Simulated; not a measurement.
# H5NOSSeSi: single points with varied inputs, part 2 of 2

Gaussian basis; the settings change from run to run. Earlier steps stand in the parts before.

**7. wB97M-V/6-31G***

Set apart from the defaults: atoms shaken by 0.03 Å, a point charge of 1.00 e beside it.

in.yaml

```yaml
crystal:
  periodic: [false, false, false]
  atoms:
    - {symbol: N, position_ang: [-0.438664, 1.333398, 0.307203]}
    - {symbol: Si, position_ang: [-0.106531, -0.249613, -0.006776]}
    - {symbol: O, position_ang: [0.891589, -0.748690, 1.203227]}
    - {symbol: S, position_ang: [-1.847063, -1.320134, -0.336686]}
    - {symbol: Se, position_ang: [0.980197, -0.649369, -2.072495]}
    - {symbol: H, position_ang: [0.275644, 1.919814, 0.835136]}
    - {symbol: H, position_ang: [-0.998115, 1.899785, -0.157263]}
    - {symbol: H, position_ang: [1.415519, -1.516674, 1.036506]}
    - {symbol: H, position_ang: [-2.199244, -1.163953, 1.006468]}
    - {symbol: H, position_ang: [1.898772, 0.476417, -1.849028]}
basis:
  gaussian: {orbitals: "6-31G*", point_charges: [{charge: 1.00, position_ang: [6.018, 0.579, 0.488]}]}
hamiltonian: {xc: {name: wB97M-V}}
output: {forces: true}
```

The run is started by

```bash
dft run in.yaml --threads 4 --pin off --events-out ev --progress --plain --max-ram 10444MiB
```

The log of the run:

```text
Functional definition: wB97M-V
  name "wB97M-V"
  cite "Mardirossian & Head-Gordon, J. Chem. Phys. 144, 214110 (2016) doi:10.1063/1.4952647"
  cite "Becke, J. Chem. Phys. 107, 8554 (1997) doi:10.1063/1.475007"
  cite "Vydrov & Van Voorhis, J. Chem. Phys. 133, 244103 (2010) doi:10.1063/1.3521275"
  # Of w^i u^j: cxij and so on, Table III.
  parameter omega = 0.3/bohr
  parameter cx = 0.15
  parameter cx01 = 1.007
  parameter cx10 = 0.259
  parameter css00 = 0.443
  parameter css04 = -1.437
  parameter css10 = -4.535
  parameter css20 = -3.390
  parameter css43 = 4.278
  parameter cos00 = 1.000
  parameter cos10 = 1.358
  parameter cos20 = 2.924
  parameter cos21 = -8.812
  parameter cos60 = -1.390
  parameter cos61 = 9.142
  parameter b = 6.0
  parameter c = 0.01
  gx(w, u) = 1 - cx + cx01*u + cx10*w
  gss(w, u) = css00 + css04*u^4 + css10*w + css20*w^2 + css43*w^4*u^3
  gos(w, u) = cos00 + cos10*w + (cos20 + cos21*u)*w^2 + (cos60 + cos61*u)*w^6
  exchange = spin_sum(e_x_unif_sr(omega)*gx(b97_w, b97_u_x)) + cx*exact_x_sr(omega) + exact_x_lr(omega)
  correlation = spin_sum(e_c_pw_mod_same_spin*gss(b97_w, b97_u_same))
      + integral(e_c_pw_mod_opposite_spin*gos(b97_w_opposite, b97_u_opposite)) + vv10(b, c)
1082 factors; integrals over basis functions are off by at most 9.1e-4 eV
281 factors; integrals over basis functions are off by at most 3.5e-6 eV
mean field evaluation 1: about -87662.8969 eV, gradient 5.7e1 eV
mean field evaluation 2: about -87663.5556 eV, gradient 5.7e1 eV
mean field evaluation 4: about -87669.0822 eV, gradient 2.0e0 eV
mean field evaluation 8: about -87669.2085 eV, gradient 1.9e-1 eV
mean field evaluation 16: about -87669.2086 eV, gradient 7.5e-5 eV
mean field -87669.20859107 eV, -3221.7839913978 hartree, gradient 7.5e-5 eV, S^2 0.000000; 0 other end points of the search recorded, 0 dependent functions left out
the calculation of the forces begins
reference -87669.20863246 eV, -3221.7839929189 hartree; 42, 42 occupied and 71, 71 virtual orbitals, 1082 factors
Total energy: -87669.20863246 eV, -3221.7839929189 hartree
Atom 0 at    -0.438664     1.333398     0.307203 Å, force     4.833618    -0.132153     4.470879 eV/Å
Atom 1 at    -0.106531    -0.249613    -0.006776 Å, force     1.003064    -1.262127    -1.704428 eV/Å
Atom 2 at     0.891589    -0.748690     1.203227 Å, force    -0.342602     1.146486     0.650561 eV/Å
Atom 3 at    -1.847063    -1.320134    -0.336686 Å, force    -0.979666    -0.405489     1.193637 eV/Å
Atom 4 at     0.980197    -0.649369    -2.072495 Å, force    -0.137599    -0.062523     0.620064 eV/Å
Atom 5 at     0.275644     1.919814     0.835136 Å, force    -1.269323    -1.217092    -0.828116 eV/Å
Atom 6 at    -0.998115     1.899785    -0.157263 Å, force    -3.661166     3.046249    -2.952764 eV/Å
Atom 7 at     1.415519    -1.516674     1.036506 Å, force     0.447655    -1.067896    -0.336480 eV/Å
Atom 8 at    -2.199244    -1.163953     1.006468 Å, force     0.084762    -0.201807    -1.080415 eV/Å
Atom 9 at     1.898772     0.476417    -1.849028 Å, force     0.026004     0.176192    -0.017368 eV/Å
Dipole moment:    -0.123638     0.352285     0.387809 e Å
```

It took 3.9 s on 4 threads of Intel Xeon 6975P-C, shared host; peak memory 0.41 GiB.

Largest force 6.586 eV/Å, dipole 2.59 D.

**8. wB97X-V/pcseg-2**

This run has atoms shaken by 0.03 Å.

in.yaml

```yaml
crystal:
  periodic: [false, false, false]
  atoms:
    - {symbol: N, position_ang: [-0.321525, 1.341217, 0.365448]}
    - {symbol: Si, position_ang: [-0.031119, -0.238961, -0.026479]}
    - {symbol: O, position_ang: [0.889818, -0.756006, 1.184234]}
    - {symbol: S, position_ang: [-1.833413, -1.344069, -0.328551]}
    - {symbol: Se, position_ang: [0.972458, -0.686630, -2.038882]}
    - {symbol: H, position_ang: [0.310902, 1.894705, 0.843488]}
    - {symbol: H, position_ang: [-0.989493, 1.940196, -0.148900]}
    - {symbol: H, position_ang: [1.427750, -1.557190, 1.043011]}
    - {symbol: H, position_ang: [-2.235798, -1.152399, 1.025885]}
    - {symbol: H, position_ang: [1.885422, 0.494613, -1.835502]}
basis:
  gaussian: {orbitals: pcseg-2}
hamiltonian: {xc: {name: wB97X-V}}
```

Launched as before.

The log of the run:

```text
Functional definition: wB97X-V
  name "wB97X-V"
  cite "Mardirossian & Head-Gordon, Phys. Chem. Chem. Phys. 16, 9904 (2014) doi:10.1039/C3CP54374A"
  cite "Becke, J. Chem. Phys. 107, 8554 (1997) doi:10.1063/1.475007"
  cite "Vydrov & Van Voorhis, J. Chem. Phys. 133, 244103 (2010) doi:10.1063/1.3521275"
  parameter omega = 0.3/bohr
  parameter cx = 0.167
  parameter cx1 = 0.603
  parameter cx2 = 1.194
  parameter css0 = 0.556
  parameter css1 = -0.257
  parameter cos0 = 1.219
  parameter cos1 = -1.850
  parameter b = 6.0
  parameter c = 0.01
  exchange = spin_sum(e_x_unif_sr(omega)*poly(b97_u_x, 1 - cx, cx1, cx2)) + cx*exact_x_sr(omega) + exact_x_lr(omega)
  correlation = spin_sum(e_c_pw_same_spin*poly(b97_u_same, css0, css1))
      + integral(e_c_pw_opposite_spin*poly(b97_u_opposite, cos0, cos1)) + vv10(b, c)
1464 factors; their error is unknown
298 factors; integrals over basis functions are off by at most 2.1e-5 eV
mean field evaluation 1: about -87670.9240 eV, gradient 6.6e1 eV
mean field evaluation 2: about -87670.9521 eV, gradient 6.7e1 eV
mean field evaluation 4: about -87678.5411 eV, gradient 2.7e0 eV
mean field evaluation 8: about -87678.5606 eV, gradient 4.1e-2 eV
mean field evaluation 16: about -87678.7761 eV, gradient 9.0e-5 eV
mean field -87678.77611803 eV, -3222.1355915287 hartree, gradient 3.4e-5 eV, S^2 0.000000; 0 other end points of the search recorded, 0 dependent functions left out
reference -87678.77611584 eV, -3222.1355914482 hartree; 42, 42 occupied and 199, 199 virtual orbitals, 1464 factors
Total energy: -87678.77611584 eV, -3222.1355914482 hartree
```

Run time: 5 s. Hardware: 4 threads of Intel Xeon 6975P-C, shared host; peak memory 0.82 GiB.

**9. RPA/6-31G**

Options: finite nuclei.

in.yaml

```yaml
crystal:
  periodic: [false, false, false]
  atoms:
    - {symbol: N, position_ang: [-0.356612, 1.370147, 0.362365]}
    - {symbol: Si, position_ang: [-0.040714, -0.242912, -0.041905]}
    - {symbol: O, position_ang: [0.897764, -0.756318, 1.200136]}
    - {symbol: S, position_ang: [-1.850251, -1.331944, -0.309383]}
    - {symbol: Se, position_ang: [0.987375, -0.659389, -2.047614]}
    - {symbol: H, position_ang: [0.329148, 1.921116, 0.851395]}
    - {symbol: H, position_ang: [-1.013199, 1.923946, -0.159773]}
    - {symbol: H, position_ang: [1.417651, -1.542639, 1.021914]}
    - {symbol: H, position_ang: [-2.202277, -1.197301, 0.981944]}
    - {symbol: H, position_ang: [1.914117, 0.464195, -1.856180]}
basis:
  gaussian: {orbitals: 6-31G, nuclear_model: gaussian}
hamiltonian: {xc: {name: PBE}}
correlation: {method: rpa}
```

The command is unchanged.

The log of the run:

```text
Functional definition: PBE
  name "PBE"
  cite "Perdew, Burke & Ernzerhof, Phys. Rev. Lett. 77, 3865 (1996) doi:10.1103/PhysRevLett.77.3865"
  parent pbe
  parameter kappa = 0.804
  parameter beta = 0.06672455060314922
  exchange = pbe_x(kappa = kappa, mu = beta*pi^2/3)
  correlation = pbe_c(beta = beta)
897 factors; integrals over basis functions are off by at most 3.0e-4 eV
mean field evaluation 1: about -87634.5970 eV, gradient 8.0e1 eV
mean field evaluation 2: about -87634.5778 eV, gradient 8.0e1 eV
mean field evaluation 4: about -87640.0529 eV, gradient 4.4e1 eV
mean field evaluation 8: about -87647.0347 eV, gradient 5.1e-1 eV
mean field evaluation 16: about -87647.0301 eV, gradient 3.2e-4 eV
mean field -87647.03008054 eV, -3220.9689461691 hartree, gradient 8.1e-6 eV, S^2 0.000000; 0 other end points of the search recorded, 0 dependent functions left out
21 core orbitals not correlated: weight in the atoms' cores, before any rotation towards them, 1.000 or more for the frozen orbitals, at most 0.000 for the correlated occupied ones
reference -87567.42885514 eV, -3218.0436550915 hartree; 21, 21 occupied and 41, 41 virtual orbitals, 897 factors
Total energy: -87589.18220246 eV, -3218.8430758602 hartree
```

It took 0.95 s on 4 threads of Intel Xeon 6975P-C, shared host.

**10. wB97X-V/6-31G***

This run has atoms shaken by 0.03 Å, the search for lower states set to off.

in.yaml

```yaml
crystal:
  periodic: [false, false, false]
  atoms:
    - {symbol: N, position_ang: [-0.332156, 1.418601, 0.352854]}
    - {symbol: Si, position_ang: [-0.013864, -0.206777, -0.096501]}
    - {symbol: O, position_ang: [0.886415, -0.769713, 1.232515]}
    - {symbol: S, position_ang: [-1.831219, -1.327629, -0.246459]}
    - {symbol: Se, position_ang: [1.010416, -0.652823, -2.023518]}
    - {symbol: H, position_ang: [0.338034, 1.914968, 0.849925]}
    - {symbol: H, position_ang: [-1.034079, 1.899303, -0.092874]}
    - {symbol: H, position_ang: [1.426309, -1.503484, 1.028350]}
    - {symbol: H, position_ang: [-2.215809, -1.205162, 0.974979]}
    - {symbol: H, position_ang: [1.918291, 0.453400, -1.853777]}
basis:
  gaussian: {orbitals: "6-31G*"}
hamiltonian: {xc: {name: wB97X-V}}
scf: {lower_state_search: off}
```

Same command.

The log of the run:

```text
Functional definition: wB97X-V
  name "wB97X-V"
  cite "Mardirossian & Head-Gordon, Phys. Chem. Chem. Phys. 16, 9904 (2014) doi:10.1039/C3CP54374A"
  cite "Becke, J. Chem. Phys. 107, 8554 (1997) doi:10.1063/1.475007"
  cite "Vydrov & Van Voorhis, J. Chem. Phys. 133, 244103 (2010) doi:10.1063/1.3521275"
  parameter omega = 0.3/bohr
  parameter cx = 0.167
  parameter cx1 = 0.603
  parameter cx2 = 1.194
  parameter css0 = 0.556
  parameter css1 = -0.257
  parameter cos0 = 1.219
  parameter cos1 = -1.850
  parameter b = 6.0
  parameter c = 0.01
  exchange = spin_sum(e_x_unif_sr(omega)*poly(b97_u_x, 1 - cx, cx1, cx2)) + cx*exact_x_sr(omega) + exact_x_lr(omega)
  correlation = spin_sum(e_c_pw_same_spin*poly(b97_u_same, css0, css1))
      + integral(e_c_pw_opposite_spin*poly(b97_u_opposite, cos0, cos1)) + vv10(b, c)
these checks for a lower state are left out or cut short: stability, starts, cluster_reference, orbital_swaps, neighbouring_geometries, increment
1082 factors; integrals over basis functions are off by at most 9.8e-4 eV
281 factors; integrals over basis functions are off by at most 3.2e-6 eV
mean field evaluation 1: about -87659.0023 eV, gradient 5.7e1 eV
mean field evaluation 2: about -87659.6867 eV, gradient 5.6e1 eV
mean field evaluation 4: about -87665.1935 eV, gradient 2.1e0 eV
mean field evaluation 8: about -87665.3402 eV, gradient 1.6e-1 eV
mean field evaluation 16: about -87665.3403 eV, gradient 6.7e-5 eV
mean field -87665.34028311 eV, -3221.6418337023 hartree, gradient 5.9e-6 eV, S^2 0.000000; 0 other end points of the search recorded, 0 dependent functions left out
reference -87665.34028141 eV, -3221.6418336400 hartree; 42, 42 occupied and 71, 71 virtual orbitals, 1082 factors
Total energy: -87665.34028141 eV, -3221.6418336400 hartree
Checks for a lower state left out: stability, starts, cluster_reference, orbital_swaps, neighbouring_geometries, increment
```

Run time: 1.9 s. Hardware: 4 threads of Intel Xeon 6975P-C, shared host; peak memory 0.28 GiB.

**11. All runs side by side**

```csv
level,charge,multiplicity,geometry,functions,energy (eV),time
BLYP/pcseg-2,1,2,relaxed,241,-87681.400,7.5 s
LC-wPBE/cc-pVDZ,0,1,shaken,116,-87656.324,1.4 s
SPW92/def2-SVPD,0,1,relaxed,175,-87479.640,0.9 s
CAM-B3LYP/cc-pVDZ,0,1,relaxed,116,-87686.628,4.6 s
HSE06/aug-cc-pVTZ,0,1,relaxed,366,-87669.972,18 s
wB97M-V/6-31G*,0,1,"shaken, point charge",113,-87669.209,3.9 s
wB97X-V/pcseg-2,0,1,shaken,241,-87678.776,5 s
RPA/6-31G,0,1,relaxed,83,-87589.182,0.95 s
wB97X-V/6-31G*,0,1,shaken,113,-87665.340,1.9 s
```

**12. Results**

This closing draws on all 2 parts.

```
                                         quantity                    value
                                             runs                        9
                                         quickest   SPW92/def2-SVPD, 0.9 s
                                          slowest  HSE06/aug-cc-pVTZ, 18 s
spread of total energies, same state and geometry                 207.0 eV
```

What this shows: HSE06/aug-cc-pVTZ took 19 times as long as SPW92/def2-SVPD. The jobs differ in tasks and options as well as level. Total energies at one charge and spin differ by 207 eV between levels, so only differences within one level mean anything.
